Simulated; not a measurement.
# C2H5Al2N: one molecule under many settings, part 2 of 2

Gaussian basis; the settings change from run to run. The steps go on from the part before.

**7. r2SCAN/pcseg-2**

Options: D3(BJ) dispersion, relativity set to scalar.

Input file in.yaml:

```yaml
crystal:
  periodic: [false, false, false]
  atoms:
    - {symbol: N, position_ang: [-0.802426, 1.648002, -0.196432]}
    - {symbol: C, position_ang: [0.047081, 0.727519, -0.659371]}
    - {symbol: C, position_ang: [0.381808, -0.522963, -0.120803]}
    - {symbol: Al, position_ang: [-0.133342, -1.504266, 1.434287]}
    - {symbol: Al, position_ang: [1.298444, -0.193875, -1.700103]}
    - {symbol: H, position_ang: [-1.315503, 1.501317, 0.660728]}
    - {symbol: H, position_ang: [-0.947392, 2.510454, -0.686871]}
    - {symbol: H, position_ang: [0.472562, -2.947343, 1.710229]}
    - {symbol: H, position_ang: [-1.174340, -0.914210, 2.496967]}
    - {symbol: H, position_ang: [2.256107, -0.355733, -2.935630]}
basis:
  gaussian: {orbitals: pcseg-2}
hamiltonian: {xc: {name: r2SCAN}, dispersion: d3bj, pseudopotentials: {relativity: scalar}}
output: {forces: true}
```

On the command line:

```
> dft run in.yaml --threads 2 --pin off --events-out ev --progress --plain --max-ram 4352MiB
```

What it wrote:

```text
Warning: the engine holds no damping parameters fitted to this dispersion correction and functional, so the run takes those fitted to r2scan beside the three-body term, which d3bj leaves out (hamiltonian.dispersion, under Limitations)
Functional definition: r2SCAN
  name "r2SCAN"
  cite "Furness, Kaplan, Ning, Perdew & Sun, J. Phys. Chem. Lett. 11, 8208 (2020) doi:10.1021/acs.jpclett.0c02405"
  cite "Furness, Kaplan, Ning, Perdew & Sun, J. Phys. Chem. Lett. 11, 9248 (2020) doi:10.1021/acs.jpclett.0c03077"
  parent r2scan
  parameter k0 = 0.174
  parameter k1 = 0.065
  parameter a1 = 4.9479
  exchange = r2scan_x(k0 = k0, k1 = k1, a1 = a1)
  correlation = r2scan_c
1252 factors; their error is unknown
mean field evaluation 1: about -16841.6261 eV, gradient 8.3e1 eV
mean field evaluation 2: about -16721.8096 eV, gradient 1.8e2 eV
mean field evaluation 4: about -16857.5939 eV, gradient 2.4e1 eV
mean field evaluation 8: about -16858.9564 eV, gradient 2.9e-1 eV
mean field evaluation 16: about -16858.9040 eV, gradient 3.1e-4 eV
mean field -16858.90397839 eV, -619.5532938304 hartree, gradient 4.0e-5 eV, S^2 0.000000; 0 other end points of the search recorded, 0 dependent functions left out
the calculation of the forces begins
reference -16858.90399886 eV, -619.5532945827 hartree; 25, 25 occupied and 203, 203 virtual orbitals, 1252 factors
Total energy: -16858.96601461 eV, -619.5555736195 hartree
Relativity: scalar
Atom 0 at    -0.802426     1.648002    -0.196432 Å, force    -0.094356     0.103735     0.050350 eV/Å
Atom 1 at     0.047081     0.727519    -0.659371 Å, force     0.129349     0.015576    -0.196666 eV/Å
Atom 2 at     0.381808    -0.522963    -0.120803 Å, force    -0.031542    -0.167138     0.182547 eV/Å
Atom 3 at    -0.133342    -1.504266     1.434287 Å, force     0.003792    -0.031027     0.017802 eV/Å
Atom 4 at     1.298444    -0.193875    -1.700103 Å, force     0.046038     0.021190    -0.083748 eV/Å
Atom 5 at    -1.315503     1.501317     0.660728 Å, force    -0.028957     0.002705     0.039207 eV/Å
Atom 6 at    -0.947392     2.510454    -0.686871 Å, force    -0.009473     0.013719     0.002278 eV/Å
Atom 7 at     0.472562    -2.947343     1.710229 Å, force    -0.025664     0.060523    -0.010029 eV/Å
Atom 8 at    -1.174340    -0.914210     2.496967 Å, force     0.038275    -0.020337    -0.040048 eV/Å
Atom 9 at     2.256107    -0.355733    -2.935630 Å, force    -0.027463     0.001054     0.038307 eV/Å
Dipole moment:    -0.069529     0.483163    -0.295247 e Å
```

Wall time 8.5 s (2 threads of Arm Neoverse V1, shared host).

Largest force 0.250 eV/Å, dipole 2.74 D.

**8. RPBE/def2-SVPD**

This run has atoms shaken by 0.15 Å, D4 dispersion, relativity set to none.

Input file in.yaml:

```yaml
crystal:
  periodic: [false, false, false]
  atoms:
    - {symbol: N, position_ang: [-0.885417, 1.631493, -0.094073]}
    - {symbol: C, position_ang: [0.154112, 0.978778, -0.893198]}
    - {symbol: C, position_ang: [0.542156, -0.328978, -0.027232]}
    - {symbol: Al, position_ang: [-0.308483, -1.291793, 1.531630]}
    - {symbol: Al, position_ang: [1.192506, -0.056917, -1.795699]}
    - {symbol: H, position_ang: [-1.281951, 1.529742, 0.556665]}
    - {symbol: H, position_ang: [-0.797310, 2.213635, -0.692911]}
    - {symbol: H, position_ang: [0.309164, -3.016112, 1.870704]}
    - {symbol: H, position_ang: [-1.286658, -0.863344, 2.549187]}
    - {symbol: H, position_ang: [2.206982, -0.173652, -2.894325]}
basis:
  gaussian: {orbitals: def2-SVPD}
hamiltonian: {xc: {name: RPBE}, dispersion: d4, pseudopotentials: {relativity: none}}
```

The command is unchanged.

What it wrote:

```text
Functional definition: RPBE
  name "RPBE"
  cite "Hammer, Hansen & Nørskov, Phys. Rev. B 59, 7413 (1999) doi:10.1103/PhysRevB.59.7413"
  cite "Perdew, Burke & Ernzerhof, Phys. Rev. Lett. 77, 3865 (1996) doi:10.1103/PhysRevLett.77.3865"
  parameter kappa = 0.804
  parameter beta = 0.06672455060314922
  exchange = rpbe_x(kappa = kappa, mu = beta*pi^2/3)
  correlation = pbe_c(beta = beta)
1291 factors; their error is unknown
mean field evaluation 1: about -16808.8731 eV, gradient 7.4e1 eV
mean field evaluation 2: about -16712.9715 eV, gradient 1.7e2 eV
mean field evaluation 4: about -16819.8741 eV, gradient 3.1e1 eV
mean field evaluation 8: about -16822.7539 eV, gradient 6.6e-1 eV
mean field evaluation 16: about -16822.6671 eV, gradient 3.5e-4 eV
mean field -16822.66706212 eV, -618.2216117195 hartree, gradient 5.9e-5 eV, S^2 0.000000; 0 other end points of the search recorded, 0 dependent functions left out
reference -16822.66712848 eV, -618.2216141585 hartree; 25, 25 occupied and 123, 123 virtual orbitals, 1291 factors
Total energy: -16823.46080906 eV, -618.2507813816 hartree
```

Run time: 2.7 s. Hardware: 2 threads of Arm Neoverse V1, shared host.

**9. SPW92/def2-mTZVPP**

Options: charge +1, multiplicity 2, atoms shaken by 0.03 Å.

Input file in.yaml:

```yaml
crystal:
  periodic: [false, false, false]
  atoms:
    - {symbol: N, position_ang: [-0.737954, 1.630580, -0.146554]}
    - {symbol: C, position_ang: [0.061049, 0.736952, -0.605990]}
    - {symbol: C, position_ang: [0.409317, -0.555199, -0.119927]}
    - {symbol: Al, position_ang: [-0.119149, -1.494676, 1.428098]}
    - {symbol: Al, position_ang: [1.307384, -0.209676, -1.697567]}
    - {symbol: H, position_ang: [-1.299175, 1.519707, 0.670926]}
    - {symbol: H, position_ang: [-0.988905, 2.491006, -0.730529]}
    - {symbol: H, position_ang: [0.481275, -2.987473, 1.668362]}
    - {symbol: H, position_ang: [-1.137721, -0.893327, 2.490725]}
    - {symbol: H, position_ang: [2.282535, -0.397682, -2.940299]}
basis:
  gaussian: {orbitals: def2-mTZVPP}
total_charge: 1
magnetization: {spin_polarized: true, initial_magnetization: 1}
hamiltonian: {xc: {name: SPW92}}
```

Launched as before.

What it wrote:

```text
Functional definition: SPW92
  name "SPW92"
  cite "Dirac, Proc. Camb. Phil. Soc. 26, 376 (1930) doi:10.1017/S0305004100016108"
  cite "Slater, Phys. Rev. 81, 385 (1951) doi:10.1103/PhysRev.81.385"
  cite "Perdew & Wang, Phys. Rev. B 45, 13244 (1992) doi:10.1103/PhysRevB.45.13244"
  exchange = slater_x
  correlation = pw_c
1274 factors; their error is unknown
mean field evaluation 1: about -16672.3997 eV, gradient 1.0e2 eV
mean field evaluation 2: about -15937.3595 eV, gradient 2.3e2 eV
mean field evaluation 4: about -16707.9726 eV, gradient 7.6e1 eV
mean field evaluation 8: about -16740.9511 eV, gradient 2.6e0 eV
mean field evaluation 16: about -16740.9686 eV, gradient 1.4e-2 eV
mean field evaluation 32: about -16740.5140 eV, gradient 5.4e0 eV
mean field -16740.96863605 eV, -615.2192499388 hartree, gradient 1.8e-5 eV, S^2 0.751831; 7 other end points of the search recorded, 0 dependent functions left out
reference -16740.96868672 eV, -615.2192518008 hartree; 25, 24 occupied and 106, 107 virtual orbitals, 1274 factors
Total energy: -16740.96868672 eV, -615.2192518008 hartree
```

Run time: 3.6 s. Hardware: 2 threads of Arm Neoverse V1, shared host.

⟨S²⟩ 0.752.

**10. B3LYP5/cc-pVTZ-DK**

Set apart from the defaults: multiplicity 3, a grid of angular degree 23, high accuracy.

Input file in.yaml:

```yaml
crystal:
  periodic: [false, false, false]
  atoms:
    - {symbol: N, position_ang: [-0.802426, 1.648002, -0.196432]}
    - {symbol: C, position_ang: [0.047081, 0.727519, -0.659371]}
    - {symbol: C, position_ang: [0.381808, -0.522963, -0.120803]}
    - {symbol: Al, position_ang: [-0.133342, -1.504266, 1.434287]}
    - {symbol: Al, position_ang: [1.298444, -0.193875, -1.700103]}
    - {symbol: H, position_ang: [-1.315503, 1.501317, 0.660728]}
    - {symbol: H, position_ang: [-0.947392, 2.510454, -0.686871]}
    - {symbol: H, position_ang: [0.472562, -2.947343, 1.710229]}
    - {symbol: H, position_ang: [-1.174340, -0.914210, 2.496967]}
    - {symbol: H, position_ang: [2.256107, -0.355733, -2.935630]}
basis:
  gaussian: {orbitals: cc-pVTZ-DK, final_grid: {core_spheres: 8, valence_spheres: 7, degree: 23}}
magnetization: {spin_polarized: true, initial_magnetization: 2}
hamiltonian: {xc: {name: B3LYP5}}
accuracy: high
output: {forces: true}
```

The command is unchanged.

What it wrote:

```text
Functional definition: B3LYP5
  name "B3LYP5"
  cite "Stephens, Devlin, Chabalowski & Frisch, J. Phys. Chem. 98, 11623 (1994) doi:10.1021/j100096a001"
  cite "Becke, Phys. Rev. A 38, 3098 (1988) doi:10.1103/PhysRevA.38.3098"
  cite "Lee, Yang & Parr, Phys. Rev. B 37, 785 (1988) doi:10.1103/PhysRevB.37.785"
  cite "Vosko, Wilk & Nusair, Can. J. Phys. 58, 1200 (1980) doi:10.1139/p80-159"
  parameter a0 = 0.2
  parameter ax = 0.72
  parameter ac = 0.81
  exchange = (1 - a0 - ax)*slater_x + ax*b88_x + a0*exact_x
  correlation = (1 - ac)*vwn5_c + ac*lyp_c
3977 factors; integrals over basis functions are off by at most 9.0e-9 eV
mean field evaluation 1: about -16839.0189 eV, gradient 6.0e1 eV
mean field evaluation 2: about -16711.5930 eV, gradient 1.4e2 eV
mean field evaluation 4: about -16854.9961 eV, gradient 2.2e1 eV
mean field evaluation 8: about -16857.6459 eV, gradient 1.1e0 eV
mean field evaluation 16: about -16857.7787 eV, gradient 1.4e-2 eV
mean field evaluation 32: about -16857.7787 eV, gradient 1.8e-4 eV
mean field evaluation 64: about -16856.8454 eV, gradient 4.6e0 eV
mean field -16857.77873100 eV, -619.5119417512 hartree, gradient 8.3e-8 eV, S^2 2.006301; 6 other end points of the search recorded, 0 dependent functions left out
the calculation of the forces begins
reference -16857.77877509 eV, -619.5119433719 hartree; 26, 24 occupied and 202, 204 virtual orbitals, 3977 factors
Total energy: -16857.77877509 eV, -619.5119433719 hartree
Relativity: scalar
Atom 0 at    -0.802426     1.648002    -0.196432 Å, force    -0.173406     0.832959    -0.434104 eV/Å
Atom 1 at     0.047081     0.727519    -0.659371 Å, force    -0.234163    -1.933102     1.927141 eV/Å
Atom 2 at     0.381808    -0.522963    -0.120803 Å, force    -1.143902     1.736826     0.226366 eV/Å
Atom 3 at    -0.133342    -1.504266     1.434287 Å, force     0.165791    -0.872569     0.483754 eV/Å
Atom 4 at     1.298444    -0.193875    -1.700103 Å, force     1.387119    -0.129044    -1.884274 eV/Å
Atom 5 at    -1.315503     1.501317     0.660728 Å, force     0.122102    -0.098418    -0.100837 eV/Å
Atom 6 at    -0.947392     2.510454    -0.686871 Å, force    -0.066574     0.065166     0.046431 eV/Å
Atom 7 at     0.472562    -2.947343     1.710229 Å, force     0.031568     0.104694    -0.127906 eV/Å
Atom 8 at    -1.174340    -0.914210     2.496967 Å, force     0.023570     0.310932    -0.303191 eV/Å
Atom 9 at     2.256107    -0.355733    -2.935630 Å, force    -0.112107    -0.017443     0.166619 eV/Å
Dipole moment:    -0.040593     0.783851    -0.581431 e Å
```

Wall time 47 s (2 threads of Arm Neoverse V1, shared host); peak memory 1.6 GiB.

Largest force 2.740 eV/Å, dipole 4.69 D, ⟨S²⟩ 2.006.

**11. The runs in one table**

| level | charge | multiplicity | geometry | functions | energy (eV) | time |
| --- | --- | --- | --- | --- | --- | --- |
| revPBE0/aug-cc-pVTZ | 0 | 1 | relaxed | 353 | -16835.096 | 25 s |
| B2PLYP/6-31++G** | 0 | 1 | relaxed | 133 | -16826.181 | 5.5 s |
| revPBE0/def2-TZVP | 0 | 1 | shaken | 197 | -16834.694 | 4.8 s |
| B2GP-PLYP/aug-pcseg-2 | 0 | 1 | relaxed | 353 | -16826.536 | 75 s |
| PBE/def2-TZVP | 0 | 1 | relaxed | 197 | -16827.030 | 2.9 s |
| r2SCAN/pcseg-2 | 0 | 1 | relaxed | 228 | -16858.966 | 8.5 s |
| RPBE/def2-SVPD | 0 | 1 | shaken | 148 | -16823.461 | 2.7 s |
| SPW92/def2-mTZVPP | 1 | 2 | shaken | 131 | -16740.969 | 3.6 s |
| B3LYP5/cc-pVTZ-DK | 0 | 3 | relaxed | 228 | -16857.779 | 47 s |

**12. What came out**

The summary covers parts 1 to 2.

```
                                         quantity                        value
                                             runs                            9
                                         quickest        RPBE/def2-SVPD, 2.7 s
                                          slowest  B2GP-PLYP/aug-pcseg-2, 75 s
spread of total energies, same state and geometry                      32.8 eV
                  dipole, same state and geometry               2.51 to 2.74 D
```

**Reading.** Run time spans a factor of 28, from RPBE/def2-SVPD to B2GP-PLYP/aug-pcseg-2. The jobs differ in tasks and options as well as level. The totals spread over 33 eV; they can't be compared across methods or bases. Some of these runs are scalar-relativistic and others not, which shifts the totals of all-electron atoms past neon by eV; core potentials, where a basis has them, take the core out of the total altogether. At the PBE0-D4/def2-TZVP geometry and in the same state, runs without warnings or point charges leave forces up to 0.43 eV/Å (B2GP-PLYP/aug-pcseg-2), against 2.8 eV/Å where the atoms were moved.
